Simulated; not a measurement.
# GeH₄O (singlet): correlated methods under varied settings at distance Ge1–O2 = 2.823 Å

What do other methods and options give for GeH₄O (singlet) at this geometry, and how long do they take?

Program: an electronic-structure code, Gaussian basis. Level of theory: the settings change from run to run. These are calculated values, not measurements.

22 further runs of the same task are left out: 1 for a known fault of the program, 2 for a mislabelled method, 13 that didn't finish, 6 set aside as unsound or not needed.

### 1 The geometry

The geometry derives from a PBE0/def2-TZVP stationary point (not a proven minimum). One bond is set to the value named and the two fragments are kept rigid. No spin-orbit coupling is included. The filled d shell of Ge may be among the frozen orbitals whatever the setting's name suggests; the logs give the count.

6 atoms, charge 0, spin multiplicity 1.

Atoms are counted from 1 here; the program's logs count them from 0.

Bond lengths: Ge1–H3 1.541 Å, Ge1–H4 1.531 Å, Ge1–H5 1.541 Å, O2–H6 0.959 Å. Angles: H3–Ge1–H4 111.4°, H3–Ge1–H5 109.7°, H4–Ge1–H5 111.4°.

### 2 BCCD on RHF/cc-pVDZ

in.yaml

```yaml
crystal:
  periodic: [false, false, false]
  atoms:
    - {symbol: Ge, position_ang: [0.000000, -0.024199, 0.506061]}
    - {symbol: O, position_ang: [0.000000, 0.161039, -2.310855]}
    - {symbol: H, position_ang: [1.259685, -0.772666, 0.983484]}
    - {symbol: H, position_ang: [0.000000, 1.431160, 0.980935]}
    - {symbol: H, position_ang: [-1.259685, -0.772666, 0.983484]}
    - {symbol: H, position_ang: [0.000000, -0.698076, -2.737562]}
basis:
  gaussian: {orbitals: cc-pVDZ}
magnetization: {spin_polarized: false}
correlation: {method: bccd, electrons: outside_noble_gas}
```

Started as:

```
dft run in.yaml --threads 1 --pin off --events-out ev --progress --plain --max-ram 2393MiB
```

Log, shortened:

```text
Functional definition: HF
  name "HF"
  cite "Fock, Z. Phys. 61, 126 (1930) doi:10.1007/BF01340294"
  parent pbe
[...]
628 factors; integrals over basis functions are off by at most 1.2e-3 eV
[...]
mean field -58569.32745691 eV, -2152.3830843253 hartree, gradient 2.5e-6 eV, S^2 0.000000; 0 other end points of the search recorded, 0 dependent functions left out; unrestricted orbitals would lower it
[...]
unrestricted determinant -58570.70608701 eV, -2152.4337480473 hartree, S^2 0.8586
15 core orbitals not correlated: weight in the atoms' cores, before any rotation towards them, 1.000 or more for the frozen orbitals, at most 0.000 for the correlated occupied ones
reference -58569.32745691 eV, -2152.3830843253 hartree; 7, 7 occupied and 39, 39 virtual orbitals, 628 factors
second order -8.66600384 eV of doubles, -0.00000000 eV of singles
cycle   1  -8.86017971 eV  change   -1.9e-1 eV  update   1.4e-1
[...]
cycle  13  -9.48877177 eV  change   -2.1e-6 eV  update   1.1e-5
Total energy: -58578.81622867 eV, -2152.7317902560 hartree
```

Wall time 2.6 s (1 thread of Arm Neoverse V1, shared host).

From the report: correlation -9.4888 eV; largest double amplitude 0.26.

### 3 CCSD on RHF/def2-mTZVP

Edit in.yaml of step 2 so:

```diff
@@ -10,4 +10,5 @@
 basis:
-  gaussian: {orbitals: cc-pVDZ}
+  gaussian: {orbitals: def2-mTZVP}
 magnetization: {spin_polarized: false}
-correlation: {method: bccd, electrons: outside_noble_gas}
+correlation: {method: ccsd, electrons: outside_noble_gas, diis_vectors: 12}
+scf: {lower_state_search: light}
```

The command is unchanged.

Log, shortened:

```text
Functional definition: HF
  name "HF"
  cite "Fock, Z. Phys. 61, 126 (1930) doi:10.1007/BF01340294"
  parent pbe
[...]
696 factors; integrals over basis functions are off by at most 1.1e-3 eV
[...]
mean field -58570.84362521 eV, -2152.4388024827 hartree, gradient 1.4e-6 eV, S^2 0.000000; 0 other end points of the search recorded, 0 dependent functions left out; unrestricted orbitals would lower it
[...]
unrestricted determinant -58572.02448571 eV, -2152.4821983058 hartree, S^2 0.8468
15 core orbitals not correlated: weight in the atoms' cores, before any rotation towards them, 1.000 or more for the frozen orbitals, at most 0.000 for the correlated occupied ones
reference -58570.84362521 eV, -2152.4388024827 hartree; 7, 7 occupied and 50, 50 virtual orbitals, 696 factors
second order -8.69475655 eV of doubles, -0.00000000 eV of singles
cycle   1  -8.59815644 eV  change    9.7e-2 eV  update   1.5e-1
[...]
cycle  13  -9.23893540 eV  change   -6.0e-6 eV  update   5.6e-6
Total energy: -58580.08256061 eV, -2152.7783270963 hartree
```

Run time: 3.1 s. Hardware: 1 thread of Arm Neoverse V1, shared host.

From the report: correlation -9.2389 eV; T1 0.036; largest double amplitude 0.21.

### 4 CCSDT on UHF/STO-3G

Edit in.yaml of step 3 so:

```diff
@@ -10,5 +10,4 @@
 basis:
-  gaussian: {orbitals: def2-mTZVP}
-magnetization: {spin_polarized: false}
-correlation: {method: ccsd, electrons: outside_noble_gas, diis_vectors: 12}
-scf: {lower_state_search: light}
+  gaussian: {orbitals: STO-3G}
+magnetization: {spin_polarized: true, initial_magnetization: 0}
+correlation: {method: ccsdt, electrons: valence}
```

Launched as before.

Log, shortened:

```text
Functional definition: HF
  name "HF"
  cite "Fock, Z. Phys. 61, 126 (1930) doi:10.1007/BF01340294"
  parent pbe
[...]
364 factors; integrals over basis functions are off by at most 4.5e-8 eV
[...]
mean field -57900.59127033 eV, -2127.8074827544 hartree, gradient 1.6e-6 eV, S^2 0.931587; 13 other end points of the search recorded, 0 dependent functions left out
determinant -57900.59127033 eV, -2127.8074827544 hartree, with singles and doubles -57902.76123845 eV, -2127.8872276119 hartree
determinant -57900.30696316 eV, -2127.7970346585 hartree, with singles and doubles -57902.40089307 eV, -2127.8739851632 hartree
determinant -57900.59127033 eV, -2127.8074827544 hartree, with singles and doubles -57902.97825343 eV, -2127.8952027653 hartree
determinant -57900.30696316 eV, -2127.7970346585 hartree, with singles and doubles -57902.40756738 eV, -2127.8742304398 hartree
determinant -57897.60023179 eV, -2127.6975641154 hartree, with singles and doubles -57902.92874710 eV, -2127.8933834412 hartree
10 core orbitals not correlated: weight in the atoms' cores, before any rotation towards them, 1.000 or more for the frozen orbitals, at most 0.000 for the correlated occupied ones
reference -57900.59127033 eV, -2127.8074827544 hartree; 12, 12 occupied and 5, 5 virtual orbitals, 364 factors
second order -1.38746459 eV of doubles, -0.00000000 eV of singles
cycle   1  -1.84596532 eV  change   -4.6e-1 eV  update   5.9e-2
[...]
cycle  34  -2.49998764 eV  change    2.0e-7 eV  update   1.0e-6
WARN: these amplitudes may be one of several solutions (largest doubles amplitude 0.75, level shift 0.00 eV)
Total energy: -57903.09125797 eV, -2127.8993556056 hartree
```

Run time: 6.5 s. Hardware: 1 thread of Arm Neoverse V1, shared host.

From the report: ⟨S²⟩ of the determinant 0.932 (pure singlet: 0.00); correlation -2.5000 eV; T1 0.050; largest double amplitude 0.75. The determinant is far from a pure spin state, so its energy mixes those of several spin states (harmless only where they are near-degenerate, as at dissociation). The report flags that the cluster equations may have other roots.

### 5 The runs in one table

 † marks a result that the program doubts.

```csv
level,correlated,functions,energy (eV),time
BCCD on RHF/cc-pVDZ,outside noble gas,61,-58578.8162,2.6 s
CCSD on RHF/def2-mTZVP,outside noble gas,72,-58580.0826,3.1 s
CCSDT on UHF/STO-3G †,valence,27,-57903.0913,6.5 s
```

### 6 Summary of results

```
quantity                         value
    runs                             3
quickest    BCCD on RHF/cc-pVDZ, 2.6 s
 slowest  CCSDT on UHF/STO-3G †, 6.5 s
```

In words: Total energies in different bases, with other cores or another treatment of relativity can't be set against each other. CCSDT on UHF/STO-3G † took 3 times as long as BCCD on RHF/cc-pVDZ; the jobs differ in more than the method.
